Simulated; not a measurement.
# AlAsCl₃H₃: single points with varied inputs, part 2 of 2

Gaussian basis; the settings change from run to run. The steps go on from the part before.

## 6. rPW86-PBE/pcseg-2

Set apart from the defaults: density fitting with cc-pVTZ-jkfit, rVV10 dispersion.

in.yaml

```yaml
crystal:
  periodic: [false, false, false]
  atoms:
    - {symbol: Cl, position_ang: [-0.039856, -1.744242, 2.099364]}
    - {symbol: Al, position_ang: [0.442613, -1.362598, 0.087511]}
    - {symbol: Cl, position_ang: [2.477725, -1.118290, -0.386254]}
    - {symbol: Cl, position_ang: [-0.792094, -2.226333, -1.380611]}
    - {symbol: As, position_ang: [-0.337002, 1.089417, -0.083516]}
    - {symbol: H, position_ang: [-1.784003, 1.398353, 0.182815]}
    - {symbol: H, position_ang: [0.299450, 2.106020, 0.822933]}
    - {symbol: H, position_ang: [-0.174632, 1.800471, -1.398142]}
basis:
  gaussian: {orbitals: pcseg-2, fitting: {mean_field: cc-pVTZ-jkfit}}
hamiltonian: {xc: {name: rPW86-PBE}, dispersion: rvv10}
```

On the command line:

```console
$ dft run in.yaml --threads 4 --pin off --events-out ev --progress --plain --max-ram 10444MiB
```

The log of the run:

```text
Functional definition: rPW86-PBE+rVV10
  name "rPW86-PBE+rVV10"
  cite "Murray, Lee & Langreth, J. Chem. Theory Comput. 5, 2754 (2009) doi:10.1021/ct900365q"
  cite "Perdew, Burke & Ernzerhof, Phys. Rev. Lett. 77, 3865 (1996) doi:10.1103/PhysRevLett.77.3865"
  cite "Vydrov & Van Voorhis, J. Chem. Phys. 133, 244103 (2010) doi:10.1063/1.3521275"
  cite "Sabatini, Gorni & de Gironcoli, Phys. Rev. B 87, 041108(R) (2013) doi:10.1103/PhysRevB.87.041108"
  parent "pbe"
  exchange = rpw86_x
  correlation = pbe_c + rvv10(6.3, 0.0093)
781 factors; integrals over basis functions are off by at most 9.4e-1 eV
mean field evaluation 1: about -105112.8279 eV, gradient 3.2e1 eV
mean field evaluation 2: about -105112.3166 eV, gradient 3.6e1 eV
mean field evaluation 4: about -105115.0357 eV, gradient 2.4e0 eV
mean field evaluation 8: about -105115.0565 eV, gradient 2.3e-2 eV
mean field -105115.05652185 eV, -3862.9070776336 hartree, gradient 1.3e-5 eV, S^2 0.000000; 0 other end points of the search recorded, 0 dependent functions left out
reference -105115.05666279 eV, -3862.9070828131 hartree; 50, 50 occupied and 171, 171 virtual orbitals, 781 factors
Total energy: -105115.05666279 eV, -3862.9070828131 hartree
```

Wall time 7 s (4 threads of Arm Neoverse V1, shared host); peak memory 0.39 GiB.

## 7. PBE0/pcseg-2

Set apart from the defaults: charge -1, multiplicity 2, finite nuclei, high accuracy.

in.yaml, as its differences from that of step 6:

```diff
@@ -12,3 +12,6 @@
 basis:
-  gaussian: {orbitals: pcseg-2, fitting: {mean_field: cc-pVTZ-jkfit}}
-hamiltonian: {xc: {name: rPW86-PBE}, dispersion: rvv10}
+  gaussian: {orbitals: pcseg-2, nuclear_model: gaussian}
+total_charge: -1
+magnetization: {spin_polarized: true, initial_magnetization: 1}
+hamiltonian: {xc: {name: PBE0}}
+accuracy: high
```

Launched as before.

The log of the run:

```text
Functional definition: PBE0
  name "PBE0"
  cite "Adamo & Barone, J. Chem. Phys. 110, 6158 (1999) doi:10.1063/1.478522"
  cite "Perdew, Burke & Ernzerhof, Phys. Rev. Lett. 77, 3865 (1996) doi:10.1103/PhysRevLett.77.3865"
  parent pbe
  parameter a = 0.25
  parameter kappa = 0.804
  parameter beta = 0.06672455060314922
  exchange = (1 - a)*pbe_x(kappa = kappa, mu = beta*pi^2/3) + a*exact_x
  correlation = pbe_c(beta = beta)
3732 factors; integrals over basis functions are off by at most 3.3e-8 eV
mean field evaluation 1: about -105039.7340 eV, gradient 1.2e1 eV
mean field evaluation 2: about -105039.6747 eV, gradient 1.2e1 eV
mean field evaluation 4: about -105040.4305 eV, gradient 4.4e-1 eV
mean field evaluation 8: about -105040.5057 eV, gradient 9.2e-2 eV
mean field evaluation 16: about -105040.5058 eV, gradient 8.2e-4 eV
mean field evaluation 32: about -105040.5058 eV, gradient 3.4e-5 eV
mean field evaluation 64: about -105040.3856 eV, gradient 2.6e0 eV
mean field evaluation 96: about -105040.3898 eV, gradient 9.5e-1 eV
mean field -105040.50577243 eV, -3860.1673881249 hartree, gradient 5.7e-8 eV, S^2 0.751956; 9 other end points of the search recorded, 0 dependent functions left out
reference -105040.50577587 eV, -3860.1673882512 hartree; 51, 50 occupied and 170, 171 virtual orbitals, 3732 factors
Total energy: -105040.50577587 eV, -3860.1673882512 hartree
```

Run time: 1.8 min. Hardware: 4 threads of Arm Neoverse V1, shared host; peak memory 2.1 GiB.

⟨S²⟩ 0.752.

## 8. B3LYP5/def2-SVP

This run has multiplicity 3, restricted open-shell orbitals, atoms shaken by 0.03 Å, the search for lower states set to light.

in.yaml

```yaml
crystal:
  periodic: [false, false, false]
  atoms:
    - {symbol: Cl, position_ang: [-0.027322, -1.741221, 2.109030]}
    - {symbol: Al, position_ang: [0.443457, -1.320893, 0.082758]}
    - {symbol: Cl, position_ang: [2.517983, -1.147901, -0.366332]}
    - {symbol: Cl, position_ang: [-0.798389, -2.268060, -1.369263]}
    - {symbol: As, position_ang: [-0.372654, 1.111385, -0.050025]}
    - {symbol: H, position_ang: [-1.786536, 1.358242, 0.133485]}
    - {symbol: H, position_ang: [0.250761, 2.084640, 0.810850]}
    - {symbol: H, position_ang: [-0.182681, 1.829178, -1.386025]}
basis:
  gaussian: {orbitals: def2-SVP}
magnetization: {spin_polarized: false, initial_magnetization: 2}
hamiltonian: {xc: {name: B3LYP5}}
scf: {lower_state_search: light}
output: {forces: true}
```

Same command.

The log of the run:

```text
Functional definition: B3LYP5
  name "B3LYP5"
  cite "Stephens, Devlin, Chabalowski & Frisch, J. Phys. Chem. 98, 11623 (1994) doi:10.1021/j100096a001"
  cite "Becke, Phys. Rev. A 38, 3098 (1988) doi:10.1103/PhysRevA.38.3098"
  cite "Lee, Yang & Parr, Phys. Rev. B 37, 785 (1988) doi:10.1103/PhysRevB.37.785"
  cite "Vosko, Wilk & Nusair, Can. J. Phys. 58, 1200 (1980) doi:10.1139/p80-159"
  parameter a0 = 0.2
  parameter ax = 0.72
  parameter ac = 0.81
  exchange = (1 - a0 - ax)*slater_x + ax*b88_x + a0*exact_x
  correlation = (1 - ac)*vwn5_c + ac*lyp_c
1102 factors; integrals over basis functions are off by at most 1.1e-3 eV
mean field evaluation 1: about -105024.2941 eV, gradient 2.0e1 eV
mean field evaluation 2: about -105024.3876 eV, gradient 2.0e1 eV
mean field evaluation 4: about -105020.8759 eV, gradient 2.2e1 eV
mean field evaluation 8: about -105025.4675 eV, gradient 1.7e0 eV
mean field evaluation 16: about -105025.4916 eV, gradient 3.0e-2 eV
mean field evaluation 32: about -105025.4916 eV, gradient 2.8e-5 eV
mean field evaluation 64: about -105025.3812 eV, gradient 8.2e-1 eV
mean field evaluation 96: about -105025.0531 eV, gradient 2.3e0 eV
mean field evaluation 128: about -105024.2648 eV, gradient 6.2e-1 eV
mean field -105025.49162905 eV, -3859.6156285324 hartree, gradient 1.2e-5 eV, S^2 2.000000; 12 other end points of the search recorded, 0 dependent functions left out
the calculation of the forces begins
reference -105025.49190300 eV, -3859.6156385999 hartree; 51, 49 occupied and 68, 70 virtual orbitals, 1102 factors
Total energy: -105025.49190300 eV, -3859.6156385999 hartree
Atom 0 at    -0.027322    -1.741221     2.109030 Å, force    -0.024662    -0.181866     0.356462 eV/Å
Atom 1 at     0.443457    -1.320893     0.082758 Å, force     0.089561    -0.101939    -0.249126 eV/Å
Atom 2 at     2.517983    -1.147901    -0.366332 Å, force    -0.036334     0.123599     0.081234 eV/Å
Atom 3 at    -0.798389    -2.268060    -1.369263 Å, force    -0.071487     0.150770     0.079895 eV/Å
Atom 4 at    -0.372654     1.111385    -0.050025 Å, force     0.309702    -2.379037     1.486361 eV/Å
Atom 5 at    -1.786536     1.358242     0.133485 Å, force    -1.814253    -0.091983    -0.294678 eV/Å
Atom 6 at     0.250761     2.084640     0.810850 Å, force     1.349962     1.004946     0.853522 eV/Å
Atom 7 at    -0.182681     1.829178    -1.386025 Å, force     0.197510     1.475509    -2.313670 eV/Å
Dipole moment:    -0.168054     0.353315     0.148021 e Å
```

Wall time 23 s (4 threads of Arm Neoverse V1, shared host); peak memory 0.58 GiB.

Largest force 2.822 eV/Å, dipole 2.01 D.

## 9. PBE-QIDH/aug-pcseg-2

Options: multiplicity 3, atoms shaken by 0.15 Å, relativity set to none.

in.yaml

```yaml
crystal:
  periodic: [false, false, false]
  atoms:
    - {symbol: Cl, position_ang: [-0.311510, -1.710860, 2.068906]}
    - {symbol: Al, position_ang: [0.311579, -1.494962, 0.005516]}
    - {symbol: Cl, position_ang: [2.492637, -1.026337, -0.522588]}
    - {symbol: Cl, position_ang: [-0.822774, -2.145046, -1.765738]}
    - {symbol: As, position_ang: [-0.132156, 0.938864, 0.059779]}
    - {symbol: H, position_ang: [-1.517477, 1.466466, -0.084486]}
    - {symbol: H, position_ang: [0.491027, 2.083187, 0.894542]}
    - {symbol: H, position_ang: [-0.254918, 1.855594, -1.608362]}
basis:
  gaussian: {orbitals: aug-pcseg-2}
magnetization: {spin_polarized: true, initial_magnetization: 2}
hamiltonian: {xc: {name: PBE-QIDH}, pseudopotentials: {relativity: none}}
output: {forces: true}
```

The command is unchanged.

The log of the run:

```text
Functional definition: PBE-QIDH
  name "PBE-QIDH"
  cite "Brémond, Sancho-García, Pérez-Jiménez & Adamo, J. Chem. Phys. 141, 031101 (2014) doi:10.1063/1.4890314"
  cite "Perdew, Burke & Ernzerhof, Phys. Rev. Lett. 77, 3865 (1996) doi:10.1103/PhysRevLett.77.3865"
  parameter a = 3^(-1/3)
  parameter c = 1/3
  exchange = (1 - a)*pbe_x + a*exact_x
  correlation = (1 - c)*pbe_c + c*(mp2_os + mp2_ss)
2086 factors; integrals over basis functions are off by at most 6.8e-4 eV
mean field evaluation 1: about -105002.9906 eV, gradient 1.6e1 eV
mean field evaluation 2: about -105003.0878 eV, gradient 1.6e1 eV
mean field evaluation 4: about -105006.3921 eV, gradient 3.6e0 eV
mean field evaluation 8: about -105007.6931 eV, gradient 7.9e-1 eV
mean field evaluation 16: about -105007.7514 eV, gradient 2.5e-2 eV
mean field evaluation 32: about -105003.6697 eV, gradient 1.1e1 eV
mean field -105007.75145441 eV, -3858.9636891393 hartree, gradient 7.7e-6 eV, S^2 2.010424; 1 other end points of the search recorded, 0 dependent functions left out
29 core orbitals not correlated: weight in the atoms' cores, before any rotation towards them, 1.000 or more for the frozen orbitals, at most 0.000 for the correlated occupied ones
reference -105007.75148409 eV, -3858.9636902298 hartree; 22, 20 occupied and 277, 279 virtual orbitals, 2086 factors
second order -25.96001344 eV of doubles, -0.00000000 eV of singles
the calculation of the forces begins
Total energy: -105016.40482190 eV, -3859.2816945290 hartree
Atom 0 at    -0.311510    -1.710860     2.068906 Å, force     0.348340    -0.392686    -1.042305 eV/Å
Atom 1 at     0.311579    -1.494962     0.005516 Å, force     1.090256     0.076843    -0.788197 eV/Å
Atom 2 at     2.492637    -1.026337    -0.522588 Å, force    -1.785805    -0.748115     0.628927 eV/Å
Atom 3 at    -0.822774    -2.145046    -1.765738 Å, force     0.748306     0.368923     1.513609 eV/Å
Atom 4 at    -0.132156     0.938864     0.059779 Å, force     0.604622    -0.521441     3.661709 eV/Å
Atom 5 at    -1.517477     1.466466    -0.084486 Å, force    -0.131829     0.304297    -0.233371 eV/Å
Atom 6 at     0.491027     2.083187     0.894542 Å, force    -0.381026    -0.917897    -0.519301 eV/Å
Atom 7 at    -0.254918     1.855594    -1.608362 Å, force    -0.492865     1.830075    -3.221070 eV/Å
Dipole moment:    -0.352477     0.788912     0.176614 e Å
```

Run time: 3 min. Hardware: 4 threads of Arm Neoverse V1, shared host; peak memory 2.3 GiB.

Largest force 3.748 eV/Å, dipole 4.24 D, ⟨S²⟩ 2.010.

## 10. All runs side by side

```tsv
level	charge	multiplicity	geometry	functions	energy (eV)	time
wB97/def2-SVPD	-1	2	relaxed	167	-105043.651	46 s
r2SCAN0/cc-pVDZ	1	2	shaken	114	-105042.870	24 s
BHLYP/pcseg-2	0	1	scaled, point charge	221	-105056.545	6.5 s
B2GP-PLYP/cc-pVTZ	1	2	relaxed	221	-105020.489	2.3 min
rPW86-PBE/pcseg-2	0	1	relaxed	221	-105115.057	7 s
PBE0/pcseg-2	-1	2	relaxed	221	-105040.506	1.8 min
B3LYP5/def2-SVP	0	3	shaken	119	-105025.492	23 s
PBE-QIDH/aug-pcseg-2	0	3	shaken	328	-105016.405	3 min
```

## 11. What came out

What follows sums up all 2 parts.

| quantity | value |
| --- | --- |
| runs | 8 |
| quickest | BHLYP/pcseg-2, 6.5 s |
| slowest | PBE-QIDH/aug-pcseg-2, 3 min |

The runs differ in state or geometry as well as level, so their energies can't be set against each other. PBE-QIDH/aug-pcseg-2 took 28 times as long as BHLYP/pcseg-2. The jobs differ in tasks and options as well as level.
